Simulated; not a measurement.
# TaN: guest atoms put in, part 2 of 3

The task, for TaN: test it as a host for Cu and put Zn on empty sites and find the uptake energy and the swelling.

DFT r2SCAN, scalar-relativistic, plane waves, PAW. Earlier steps stand in the parts before.

## (5) A first look at the start

File input.yaml:

```yaml
crystal:
  lattice:
    - [3.3233277052, 0.0, 0.0]
    - [-1.6616638526, 2.8780862178, 0.0]
    - [0.0, 0.0, 6.4574081246]
  atoms:
    - { symbol: Ta, position: [0.3333333333, 0.6666666667, 0.0313700747] }
    - { symbol: Ta, position: [0.6666666667, 0.3333333333, 0.5313700747] }
    - { symbol: "N", position: [0.3333333333, 0.6666666667, 0.3536299253] }
    - { symbol: "N", position: [0.6666666667, 0.3333333333, 0.8536299253] }
    - { symbol: Zn, position: [0.0, 0.0, 0.2916666667] }
    - { symbol: Zn, position: [0.0, 1.0, 0.7916666667] }
basis:
  ecutwfc: 500
kpoints:
  mp_grid: { grid: [6, 6, 4] }
hamiltonian:
  xc: r2scan
scf:
  occupations: { method: gaussian, width: 0.1 }
output:
  forces: true
  stress: true
  eigenvalues: true
```

Started as:

```bash
$ dft run input.yaml --threads 2 --pin off --max-ram 5120MiB --backend cpu --events-out ev --progress --plain --runs-dir out
```

The program printed (excerpt; [...] marks lines left out):

```text
[...]
SCF converged after 9 iterations
Free energy (F): -27305.338068 eV
[...]
E sigma→0 (E₀):  -27305.328664 eV
Entropy (-TS):   -0.018809 eV (-3.135 meV/atom)
Fermi energy:    20.644301 eV
[...]
--- Forces (eV/Å), atoms counted from 1 ---
  atom   1  Ta     0.00000000    -0.00000000     1.59931064
  atom   2  Ta     0.00000000     0.00000000     1.59931064
  atom   3  N     -0.00000000     0.00000000     0.65236110
  atom   4  N      0.00000000    -0.00000000     0.65236110
  atom   5  Zn     0.00000000     0.00000000    -2.25162115
  atom   6  Zn    -0.00000000    -0.00000000    -2.25162115
[...]
--- Stress (GPa, compression-positive) ---
       47.754009       0.000000       0.000000
        0.000000      47.754009      -0.000000
        0.000000      -0.000000      77.677739
  P = ⅓ Tr σ = 57.7286 GPa (577.286 kbar)
--- Band table (eV; the first three rows and the last of 21) ---
[...]
```

Wall time 4.6 s (2 threads of AMD EPYC 7B13 (Zen 3), shared host); peak memory 0.52 GiB.

From the probe: pressure 57.7 GPa, largest force 2.25 eV/Å, gap on this mesh none (metal). Stress or forces are large, so a loose relaxation on a coarse mesh comes first.

## (6) Coarse relaxation

input.yaml, as its differences from that of step 5:

```diff
@@ -24 +24,6 @@
   eigenvalues: true
+relax:
+  adjacent_minimum: "off"
+  f_tol: 0.0325
+  max_steps: 70
+  cell: { stress_tol: 0.24 }
```

Started as:

```bash
$ dft run input.yaml --threads 2 --pin off --max-ram 5120MiB --backend cpu --events-out ev --progress --plain --runs-dir out
```

The program printed (excerpt; [...] marks lines left out):

```text
Warning: RAYON_NUM_THREADS=2 ignored (pool sized by the plan → 2); use --threads N
[...]
Pseudopotentials: kind: paw
Pseudopotential: Ta, paw, valence charge 13, recommended cutoff 500 eV (meta_gga), Ta.paw
Pseudopotential: N, paw, valence charge 5, recommended cutoff 500 eV (meta_gga), N.paw
Pseudopotential: Zn, paw, valence charge 12, recommended cutoff 500 eV (meta_gga), Zn.paw
Functional definition: r2SCAN
[...]
Crystal: 6 atoms, lattice volume = 61.764 Å³
[...]
relax step   7: F+E_penalty+E_count = -27309.99608125 eV  Δ(F+E_penalty+E_count) = -6.638e-1 eV  max|allowed force component| = 1.209e0 eV/Å  Δτ_max = 0.0493 Å  P = +5.238 GPa  Ω = 70.801 Å³  energy of the carried Pulay correction = -4.918e-3 eV  (7 SCF iters, dr2 threshold 6.00e-7 eV, accepted)
relax step   8: F+E_penalty+E_count = -27310.60844739 eV  Δ(F+E_penalty+E_count) = -6.124e-1 eV  max|allowed force component| = 7.605e-1 eV/Å  Δτ_max = 0.0486 Å  P = +7.208 GPa  Ω = 70.504 Å³  energy of the carried Pulay correction = -4.767e-3 eV  (7 SCF iters, dr2 threshold 6.00e-7 eV, accepted)
```

## (7) The output, continued: 2 Zn put on empty site 1 of 1 host cells, relaxed

Output, continued:

```text
relax step   9: F+E_penalty+E_count = -27310.96811691 eV  Δ(F+E_penalty+E_count) = -3.597e-1 eV  max|allowed force component| = 3.866e-1 eV/Å  Δτ_max = 0.0512 Å  P = +6.347 GPa  Ω = 71.325 Å³  energy of the carried Pulay correction = -5.183e-3 eV  (8 SCF iters, dr2 threshold 6.00e-7 eV, accepted)
relax step  10: F+E_penalty+E_count = -27311.06314808 eV  Δ(F+E_penalty+E_count) = -9.503e-2 eV  max|allowed force component| = 7.149e-1 eV/Å  Δτ_max = 0.0149 Å  P = -2.176 GPa  Ω = 72.965 Å³  energy of the carried Pulay correction = -5.998e-3 eV  (8 SCF iters, dr2 threshold 6.00e-7 eV, accepted)
relax step  11: F+E_penalty+E_count = -27311.01043106 eV  Δ(F+E_penalty+E_count) = +5.272e-2 eV  max|allowed force component| = 9.516e-1 eV/Å  Δτ_max = 0.0384 Å  P = -3.892 GPa  Ω = 74.273 Å³  energy of the carried Pulay correction = -6.635e-3 eV  (7 SCF iters, dr2 threshold 6.00e-7 eV, rejected (line search))
relax step  12: F+E_penalty+E_count = -27311.08832136 eV  Δ(F+E_penalty+E_count) = -2.517e-2 eV  max|allowed force component| = 4.846e-2 eV/Å  Δτ_max = 0.0144 Å  P = +0.486 GPa  Ω = 72.437 Å³  energy of the carried Pulay correction = -5.738e-3 eV  (10 SCF iters, accepted)
relax step  13: F+E_penalty+E_count = -27311.08857175 eV  Δ(F+E_penalty+E_count) = -2.504e-4 eV  max|allowed force component| = 9.685e-4 eV/Å  Δτ_max = 0.0011 Å  P = -0.062 GPa  Ω = 72.588 Å³  energy of the carried Pulay correction = -5.813e-3 eV  (6 SCF iters, dr2 threshold 6.00e-7 eV, accepted)
relax step  14: F+E_penalty+E_count = -27311.49132509 eV  Δ(F+E_penalty+E_count) = -4.028e-1 eV  max|allowed force component| = 1.642e-2 eV/Å  Δτ_max = 0.0000 Å  P = +4.825 GPa  Ω = 72.588 Å³  stress off target by 1.34e1 GPa  SCF on the basis re-selected at this cell (its energy is not comparable with the rows above)  (9 SCF iters)
relax step  15: F+E_penalty+E_count = -27311.60393418 eV  Δ(F+E_penalty+E_count) = -1.126e-1 eV  max|allowed force component| = 5.649e-2 eV/Å  Δτ_max = 0.0090 Å  P = +2.370 GPa  Ω = 73.601 Å³  energy of the carried Pulay correction = -5.268e-4 eV  (7 SCF iters, dr2 threshold 6.00e-7 eV, accepted)
relax step  16: F+E_penalty+E_count = -27311.63621598 eV  Δ(F+E_penalty+E_count) = -3.228e-2 eV  max|allowed force component| = 2.018e-2 eV/Å  Δτ_max = 0.0076 Å  P = -0.669 GPa  Ω = 74.912 Å³  energy of the carried Pulay correction = -1.253e-3 eV  (7 SCF iters, dr2 threshold 6.00e-7 eV, accepted)
relax step  17: F+E_penalty+E_count = -27311.63715316 eV  Δ(F+E_penalty+E_count) = -9.372e-4 eV  max|allowed force component| = 3.486e-3 eV/Å  Δτ_max = 0.0015 Å  P = +0.060 GPa  Ω = 74.608 Å³  energy of the carried Pulay correction = -1.082e-3 eV  (6 SCF iters, dr2 threshold 6.00e-7 eV, accepted)
iter 1 solved again at ethr=7.18e-8 eV; its pass at ethr=3.10e-3 eV (dr2=4.31e-5 eV) is discarded
SCF iter   1: F=—  HF=-27311.638362 eV  |F-HF|=—  |Δ(HF+E_count)|=         —  Δρ=2.30e-4  dr2=2.57e-6  dr2_τ=9.42e-6  ethr=7.18e-8  ⟨swp⟩=3.0  Hψ=5444  notcnv=0
preconditioner: auto → Kerker (q_TF=auto, 2.631 Å⁻¹)  [metal: Δε(μ)=0.067 eV  Ē_g=9.441 eV  σ=0.100 eV  W_gap=0.35  n_scr=26 (ndim 8)  ℏωp=28.5 eV  f_vac=0.000  D(μ)=2.16/eV (n_scr^D=6)]
SCF iter   2: F=—  HF=-27311.638460 eV  |F-HF|=—  |Δ(HF+E_count)|=   9.79e-5  Δρ=1.24e-4  dr2=1.38e-6  dr2_τ=1.98e-6  ethr=4.28e-9  ⟨swp⟩=2.0  Hψ=1192  notcnv=0
SCF iter   3: F=—  HF=-27311.638495 eV  |F-HF|=—  |Δ(HF+E_count)|=   3.57e-5  Δρ=2.63e-5  dr2=1.12e-7  dr2_τ=6.35e-8  ethr=2.29e-9  ⟨swp⟩=2.0  Hψ=1208  notcnv=0
SCF iter   4: F=—  HF=-27311.638496 eV  |F-HF|=—  |Δ(HF+E_count)|=   7.29e-7  Δρ=4.83e-6  dr2=1.53e-8  dr2_τ=1.56e-9  ethr=1.87e-10  ⟨swp⟩=2.1  Hψ=1228  notcnv=0
SCF iter   5: F=—  HF=-27311.638496 eV  |F-HF|=—  |Δ(HF+E_count)|=   2.75e-8  Δρ=2.53e-6  dr2=4.41e-9  dr2_τ=2.24e-10  ethr=2.55e-11  ⟨swp⟩=2.0  Hψ=1183  notcnv=0
SCF iter   6: F=-27311.638496 eV  HF=-27311.638496 eV  |F-HF|=4.80e-10  |Δ(HF+E_count)|=  8.66e-10  Δρ=8.24e-7  dr2=4.74e-10  dr2_τ=6.91e-11  ethr=2.30e-12  ⟨swp⟩=5.4  Hψ=3135  notcnv=0
SCF 18 converged in 6 iterations: F = -27311.638496 eV  dr2 = 4.74e-10
relax step  18: F+E_penalty+E_count = -27311.63849612 eV  Δ(F+E_penalty+E_count) = -1.343e-3 eV  max|allowed force component| = 3.542e-3 eV/Å  Δτ_max = 0.0000 Å  P = +0.059 GPa  Ω = 74.608 Å³  stress off target by 7.81e-2 GPa  SCF on the basis re-selected at this cell (its energy is not comparable with the rows above)  (6 SCF iters)
basis re-selected at this cell: Δ(F+E_penalty+E_count) = -1.343e-3 eV, ΔP = -0.001 GPa vs the last step (what re-selecting the basis moved, of the pressure what is left beyond the Pulay correction that the steps carried, after the strain that the cell walked since its last selection, with what the two solves' SCF thresholds leave and, on support functions, any second-order correction that the steps lacked; it is no measure of the basis error at this ecutwfc). This SCF's stress stands 7.81e-2 GPa from its target on what of the cell is left free (relax.cell.stress_tol is 2.40e-1 GPa) and its largest allowed force component is 3.54e-3 eV/Å (relax.f_tol is 3.25e-2 eV/Å): within both
SCF converged after 6 iterations
Free energy (F): -27311.638496 eV
Harris-Foulkes:  -27311.638496 eV  (|F-HF|=4.80e-10)
Internal energy: -27311.627692 eV  (E = F + TS)
E sigma→0 (E₀):  -27311.633094 eV
Entropy (-TS):   -0.010804 eV (-1.801 meV/atom)
Fermi energy:    15.971214 eV
--- Per-component energies (eV) ---
  E_band       = -57.716349
  E_kinetic    = 1259.687171
  E_local      = -4366.889883  (includes V_loc(G=0)·N_el)
  E_nonlocal   = 1353.676659
  E_hartree    = 1738.776190
  E_xc         = -778.015492
  E_vxc        = -722.566984  (∫ρ·V_xc dr)
  E_paw        = -20801.445075  (= ΣΔE_a)
  E_vpaw       = -1096.953349  (= ΣTr[D̂ρ^β])
  E_aug_tail   = 0.000092  (compensation charges beyond the density's cutoff)
  E_vtau       = 37.777260  (kinetic-family band-sum trace: ∫τ·v_τ [+ j·A + Jᵃ·Aᵃ] dr)
  E_ewald      = -5715.480426
  E_core_change = -1.936927  (= ΣΔE_core)
  E_smearing   = -0.010804  (= −TS)
  E_closure    = -0.000000  (closes the sum)
  Σ components = -27311.638496   (vs F -27311.638496, Δ=0.00e0)
--- Forces (eV/Å), atoms counted from 1 ---
  atom   1  Ta     0.00000000    -0.00000000    -0.00221941
  atom   2  Ta     0.00000000     0.00000000    -0.00221941
  atom   3  N      0.00000000     0.00000000    -0.00130911
  atom   4  N      0.00000000    -0.00000000    -0.00130911
  atom   5  Zn     0.00000000     0.00000000     0.00354859
  atom   6  Zn    -0.00000000    -0.00000000     0.00354859
  max |Σ_I F_I| component: 4.01e-5 eV/Å
--- Stress (GPa, compression-positive) ---
        0.078130      -0.000000       0.000000
        0.000000       0.078130      -0.000000
        0.000000      -0.000000       0.019253
  P = ⅓ Tr σ = 0.0585 GPa (0.585 kbar)
--- Band table (eV; the first three rows and the last of 21) ---
  k-point 0: bands = ["-54.2209", "-54.2209", "-20.3286", "-20.3232", "-19.6161", "-19.6161", "-19.6160", "-19.6160", "-1.5139", "-1.3118", "6.4055", "7.2578", "8.1272", "8.1272", "8.1299", "8.1299", "8.2814", "8.4769", "8.4769", "8.4964", "8.4964", "9.2821", "9.6556", "12.5134", "12.5134", "12.5234", "12.6753", "12.6753", "15.1928", "16.6407", "17.4390", "17.4390", "17.4575", "17.4575", "19.7523", "19.9316"]
  k-point 1: bands = ["-54.2209", "-54.2209", "-20.3278", "-20.3239", "-19.6161", "-19.6161", "-19.6160", "-19.6160", "-1.4855", "-1.3427", "6.5280", "7.1390", "8.1279", "8.1279", "8.1298", "8.1298", "8.3172", "8.4793", "8.4793", "8.4931", "8.4931", "8.8002", "10.3505", "12.1218", "12.5367", "12.5367", "12.6512", "12.6512", "15.5080", "16.4918", "17.4420", "17.4420", "17.4551", "17.4551", "19.9204", "19.9997"]
  k-point 2: bands = ["-54.2209", "-54.2209", "-20.3259", "-20.3259", "-19.6160", "-19.6160", "-19.6160", "-19.6160", "-1.4153", "-1.4153", "6.8331", "6.8331", "8.1292", "8.1292", "8.1292", "8.1292", "8.4569", "8.4569", "8.4857", "8.4857", "8.4857", "8.4857", "11.2765", "11.2765", "12.5935", "12.5935", "12.5935", "12.5935", "16.0704", "16.0704", "17.4489", "17.4489", "17.4489", "17.4489", "20.1687", "20.1687"]
  k-point 20: bands = ["-54.1424", "-54.1424", "-20.2773", "-20.2773", "-20.2243", "-20.2243", "-20.1309", "-20.1309", "0.0062", "0.0062", "7.6836", "7.6836", "8.0099", "8.0099", "8.1327", "8.1327", "8.3189", "8.3189", "8.3467", "8.3467", "9.4455", "9.4455", "10.8681", "10.8681", "11.5966", "11.5966", "13.5693", "13.5693", "14.6645", "14.6645", "17.6269", "17.6269", "17.7789", "17.7789", "20.4532", "20.4532"]
--- Relaxed structure (16 steps of the walk, 15 accepted, 2 SCFs on fresh bases) ---
  F+E_penalty+E_count = -27311.63849612 eV   max|allowed force component| = 3.542e-3 eV/Å   (the final SCF, on the basis selected at the relaxed cell)
  cell:  # Å, volume = 74.6082 Å³
    - [2.97033204087282, 4.3718543349144505e-33, 0.0]
    - [-1.48516602043641, 2.5723830050707397, -2.804545863467434e-34]
    - [-4.194939709716582e-34, -7.34114449200402e-34, 9.764409262219173]
  atoms:
    - { symbol: Ta, position: [0.3333333333333333, 0.6666666666666666, 0.026707297389244312] }
    - { symbol: Ta, position: [0.6666666666666666, 0.3333333333333333, 0.526707297389244] }
    - { symbol: N, position: [0.3333333333333333, 0.6666666666666666, 0.391677383686144] }
    - { symbol: N, position: [0.6666666666666666, 0.3333333333333333, 0.8916773836861438] }
    - { symbol: Zn, position: [-1.897697721832244e-33, 1.6134440516101517e-33, 0.2582819856246117] }
    - { symbol: Zn, position: [-5.551115123125783e-17, 0.9999999999999999, 0.7582819856246116] }
```

It took 90 s on 2 threads of AMD EPYC 7B13 (Zen 3), shared host; peak memory 0.6 GiB.

Step by step:

| step | energy from step 1 (eV/cell) | largest force component (eV/Å) | pressure (GPa) | volume (Å³) |
| --- | --- | --- | --- | --- |
| 1 | 0.0000 | 2.2516 | 57.73 | 61.76 |
| 2 | -1.6976 | 1.3293 | 24.62 | 67.15 |
| 3 | -2.4529 | 0.5644 | 8.09 | 70.74 |
| 4 | -2.9178 | 0.6767 | 4.58 | 71.30 |
| 5 | -3.3985 | 0.9171 | 2.98 | 71.46 |
| 6 | -3.9942 | 1.0878 | 3.57 | 71.19 |
| 7 | -4.6580 | 1.2089 | 5.24 | 70.80 |
| 8 | -5.2704 | 0.7605 | 7.21 | 70.50 |
| 9 | -5.6300 | 0.3866 | 6.35 | 71.33 |
| 10 | -5.7251 | 0.7149 | -2.18 | 72.97 |
| 11x | -5.6724 | 0.9516 | -3.89 | 74.27 |
| 12 | -5.7503 | 0.0485 | 0.49 | 72.44 |
| 13 | -5.7505 | 0.0010 | -0.06 | 72.59 |
| 14 | -6.1533 | 0.0164 | 4.83 | 72.59 |
| 15 | -6.2659 | 0.0565 | 2.37 | 73.60 |
| 16 | -6.2981 | 0.0202 | -0.67 | 74.91 |
| 17 | -6.2991 | 0.0035 | 0.06 | 74.61 |
| 18 | -6.3004 | 0.0035 | 0.06 | 74.61 |

Step 1 is the start. Steps 14, 18 repeat the geometry before on a plane-wave basis chosen anew for that cell, so the energy can jump there without any move; the table keeps such jumps. 1 step was tried and not accepted (marked x).

| input's cell | before | after | change |
| --- | --- | --- | --- |
| a (Å) | 3.323 | 2.970 | -10.6 % |
| b (Å) | 3.323 | 2.970 | -10.6 % |
| c (Å) | 6.457 | 9.764 | +51.2 % |
| volume (Å³/atom) | 10.29 | 12.43 | +20.8 % |

The largest move, 0.37 Å, apart from the change of the cell, is shared by several atoms, N3 among them.

## (8) The relaxation

File input.yaml:

```yaml
crystal:
  lattice:
    - [2.9703320409, 0.0, 0.0]
    - [-1.4851660204, 2.5723830051, 0.0]
    - [0.0, 0.0, 9.7644092622]
  atoms:
    - { symbol: Ta, position: [0.3333333333, 0.6666666667, 0.0267072974] }
    - { symbol: Ta, position: [0.6666666667, 0.3333333333, 0.5267072974] }
    - { symbol: "N", position: [0.3333333333, 0.6666666667, 0.3916773837] }
    - { symbol: "N", position: [0.6666666667, 0.3333333333, 0.8916773837] }
    - { symbol: Zn, position: [0.0, 0.0, 0.2582819856] }
    - { symbol: Zn, position: [0.0, 1.0, 0.7582819856] }
basis:
  ecutwfc: 500
kpoints:
  mp_grid: { grid: [12, 12, 4] }
hamiltonian:
  xc: r2scan
scf:
  occupations: { method: gaussian, width: 0.1 }
output:
  forces: true
  stress: true
  eigenvalues: true
relax:
  adjacent_minimum: "off"
  f_tol: 0.025
  max_steps: 70
  cell: { stress_tol: 0.12 }
```

Started as:

```bash
$ dft run input.yaml --threads 2 --pin off --max-ram 5120MiB --backend cpu --events-out ev --progress --plain --runs-dir out
```

The program printed (excerpt; [...] marks lines left out):

```text
Warning: RAYON_NUM_THREADS=2 ignored (pool sized by the plan → 2); use --threads N
[...]
Pseudopotentials: kind: paw
Pseudopotential: Ta, paw, valence charge 13, recommended cutoff 500 eV (meta_gga), Ta.paw
Pseudopotential: N, paw, valence charge 5, recommended cutoff 500 eV (meta_gga), N.paw
Pseudopotential: Zn, paw, valence charge 12, recommended cutoff 500 eV (meta_gga), Zn.paw
Functional definition: r2SCAN
[...]
Crystal: 6 atoms, lattice volume = 74.608 Å³
[...]
relax step   4: F+E_penalty+E_count = -27311.62716262 eV  Δ(F+E_penalty+E_count) = -3.593e-4 eV  max|allowed force component| = 2.577e-2 eV/Å  Δτ_max = 0.0034 Å  P = -0.068 GPa  Ω = 74.824 Å³  energy of the carried Pulay correction = -1.020e-4 eV  (6 SCF iters, dr2 threshold 1.52e-7 eV, accepted)
[...]
```

(Part 2 of 3 ends here.)
